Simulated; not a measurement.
# Cu2As: the cell at several levels of theory

Cell and atoms of the published phase of Cu2As (P4/nmm) are relaxed in turn with PBE and r2SCAN.

Program: an electronic-structure code. PAW datasets, plane waves, zero pressure. Calculated at 0 K for a non-magnetic cell.

## 1. The structure to begin with

Space group P4/nmm (No. 129), tetragonal; conventional cell a = 3.788 Å, c = 5.942 Å, 14.21 Å³ an atom. Around Cu lie 4 As at 2.56 Å and 8 Cu at 2.61–2.68 Å; around Cu lie 5 As at 2.41–2.68 Å and 4 Cu at 2.61 Å; around As lie 9 Cu at 2.41–2.68 Å.

Structure file:

```
CELL_PARAMETERS angstrom
3.78800 0.00000 0.00000
0.00000 3.78800 0.00000
0.00000 0.00000 5.94200
ATOMIC_POSITIONS crystal
Cu 0.00000 0.00000 0.00000
Cu 0.50000 0.50000 0.00000
Cu 0.00000 0.50000 0.30300
Cu 0.50000 0.00000 0.69700
As 0.00000 0.50000 0.70900
As 0.50000 0.00000 0.29100
```

## 2. Relaxing with PBE

input.yaml

```yaml
crystal:
  lattice:
    - [3.788, 0.0, 0.0]
    - [0.0, 3.788, 0.0]
    - [0.0, 0.0, 5.942]
  atoms:
    - { symbol: Cu, position: [0.0, 0.0, 0.0] }
    - { symbol: Cu, position: [0.5, 0.5, 0.0] }
    - { symbol: Cu, position: [0.0, 0.5, 0.303] }
    - { symbol: Cu, position: [0.5, 0.0, 0.697] }
    - { symbol: As, position: [0.0, 0.5, 0.709] }
    - { symbol: As, position: [0.5, 0.0, 0.291] }
kpoints:
  mp_grid: { grid: [6, 6, 4] }
hamiltonian:
  xc: pbe
scf:
  occupations: { method: fermi_dirac, width: 0.02 }
relax:
  f_tol: 0.005
  cell: {}
output:
  write_density: true
  write_potential: true
  elf: true
  volumetric_format: npy
```

On the command line:

```bash
$ dft run input.yaml --threads 2 --pin off --max-ram 20275MiB --backend cpu --events-out ev --progress --plain --runs-dir out
```

What it wrote (excerpt; [...] marks lines left out):

```text
[...]
Pseudopotentials: kind: paw
Pseudopotential: Cu, paw, valence charge 19, recommended cutoff 420 eV (normal), Cu.paw
Pseudopotential: As, paw, valence charge 15, recommended cutoff 420 eV (normal), As.paw
Functional definition: PBE
[...]
Crystal: 6 atoms, lattice volume = 85.261 Å³
Basis set: ecut = 420 eV, 1667 PW (Γ), exchange–correlation on 54×54×80 points (8 copies of the dense FFT grid, shifted against one another)
Bands: 64, of which v1, the nominal top of the filled ones, is band 53 counted from 1 (52 counted from 0)
Symmetry: 16 space group operations
Space group: P4/nmm (ITA 129), of the structure as read, at distance tolerance 4.4e-5 Å
k-points: 30 of 144
[...]
SCF iter   1: F=—  HF=-36212.797606 eV  |F-HF|=—  |Δ(HF+E_count)|=         —  Δρ=3.17e-3  dr2=5.75e-3  ethr=1.77e-3  ⟨swp⟩=5.3  Hψ=6257  notcnv=0  defer=8
[...]
relax step   1: F+E_penalty+E_count = -36212.79581042 eV  Δ(F+E_penalty+E_count) = +0.000e0 eV  max|allowed force component| = 1.850e-1 eV/Å  Δτ_max = 0.0000 Å  P = +1.556 GPa  Ω = 85.261 Å³  (8 SCF iters, dr2 threshold 1.00e-7 eV, accepted)
[...]
relax step   5: F+E_penalty+E_count = -36212.81359079 eV  Δ(F+E_penalty+E_count) = -1.113e-4 eV  max|allowed force component| = 2.817e-3 eV/Å  Δτ_max = 0.0026 Å  P = +0.009 GPa  Ω = 86.745 Å³  energy of the carried Pulay correction = -7.697e-4 eV  (6 SCF iters, dr2 threshold 6.12e-8 eV, accepted)
[...]
Fermi energy:    14.625634 eV
[...]
--- Forces (eV/Å), atoms counted from 1 ---
  atom   1  Cu     0.00000000     0.00000000    -0.00000000
  atom   2  Cu     0.00000000     0.00000000     0.00000000
  atom   3  Cu     0.00000000     0.00000000     0.00194550
  atom   4  Cu     0.00000000     0.00000000    -0.00194550
  atom   5  As     0.00000000     0.00000000    -0.00264091
  atom   6  As     0.00000000     0.00000000     0.00264091
[...]
--- Stress (GPa, compression-positive) ---
       -0.005126       0.000000       0.000000
        0.000000      -0.005126       0.000000
        0.000000       0.000000       0.011250
  P = ⅓ Tr σ = 0.0003 GPa (0.003 kbar)
--- Band table (eV; the first three rows and the last of 30) ---
[...]
--- Relaxed structure (5 steps of the walk, 5 accepted, 1 SCFs on fresh bases) ---
  F+E_penalty+E_count = -36212.81425146 eV   max|allowed force component| = 2.641e-3 eV/Å   (the final SCF, on the basis selected at the relaxed cell)
  cell:  # Å, volume = 86.7446 Å³
    - [3.8404780678997326, -1.8647421276290134e-34, 0.0]
    - [-1.8647421276290134e-34, 3.8404780678997326, 0.0]
    - [0.0, 0.0, 5.881279530475527]
  atoms:
    - { symbol: Cu, position: [-6.355365444783646e-36, 0.0, 9.731423067299488e-20] }
    - { symbol: Cu, position: [0.49999999999999994, 0.49999999999999994, 9.731423067299488e-20] }
    - { symbol: Cu, position: [2.5421461779134585e-35, 0.49999999999999994, 0.2985831014169164] }
    - { symbol: Cu, position: [0.49999999999999994, 5.345529420184391e-51, 0.7014168985830833] }
    - { symbol: As, position: [-1.906609633435093e-35, 0.49999999999999994, 0.7130181163562928] }
    - { symbol: As, position: [0.49999999999999994, 5.345529420184391e-51, 0.28698188364370675] }
```

Wall time 20 s (2 threads of AMD EPYC 7R13 (Zen 3), shared host); peak memory 0.51 GiB.

The steps:

| step | energy change (meV/atom) | largest force (eV/Å) | pressure (GPa) | volume (Å³/atom) |
| --- | --- | --- | --- | --- |
| 1 | 0.0 | 0.1850 | 1.56 | 14.210 |
| 2 | -2.2 | 0.0990 | 0.32 | 14.384 |
| 3 | -2.9 | 0.0082 | -0.13 | 14.466 |
| 4 | -2.9 | 0.0147 | -0.05 | 14.463 |
| 5 | -3.0 | 0.0028 | 0.01 | 14.457 |
| 6 | -3.1 | 0.0026 | 0.00 | 14.457 |

Step 6 solves the same cell on a plane-wave basis chosen anew, so the energy can jump there without a move.

The table lists every geometry solved, with passes on a fresh basis, whose energies don't compare exactly with the rows above.

|  | before | after | change |
| --- | --- | --- | --- |
| a (Å) | 3.788 | 3.840 | +1.39 % |
| c (Å) | 5.942 | 5.881 | -1.02 % |
| volume (Å³/atom) | 14.210 | 14.457 | +1.74 % |
| shortest distance (Å) | 2.412 | 2.437 | +1.03 % |
| space group | P4/nmm | P4/nmm | same |

Density in a lattice plane of the grid's cell (edges 3.84 and 5.88 Å, at 0.000 of the third edge), which holds Cu and As.

Ten even steps from ' ' (0.05 e/Å³) to '@' (70.19 e/Å³):
```
==::                          ::
                                
                                
                                
              ::==::            
            ..++@@++..          
              ::==::            
                                
                                
                                
                                
                                
              ......            
            ..--==--..          
              ::--::            
                                
                                
                                
==::                          ::
@@++..                      ..++
```
Columns run along the first of these edges and rows up along the second, over one cell in 16 and 20 even steps from the bottom left corner. Atoms in the plane (fractional): Cu at (1.00, 0.00), Cu at (0.50, 0.70), As at (0.50, 0.29).

ELF in the same plane.

Ten even steps from '0' (0.03) to '9' (0.93):
```
7531111111111135
2211121111121112
1111111111111111
1112111222111211
1111113575311111
1111124898421111
0011113575311110
0001111222111100
0001111111111100
0001234444432100
0002467777764200
0013567666765310
0124665323566421
1135663232366531
1235664222466532
1124665434566421
1112455555554211
2211234444432112
7531122333221135
9842111111111248
```
Columns run along the first of these edges and rows up along the second, over one cell in 16 and 20 even steps from the bottom left corner. Atoms in the plane (fractional): Cu at (1.00, 0.00), Cu at (0.50, 0.70), As at (0.50, 0.29).

Both are smooth fields of the valence electrons: close to the nuclei they are not physical.

The highest ELF values outside the cores: 0.73 on the As–Cu line, 0.9 Å from As.

(Part 1 of 2 ends here.)
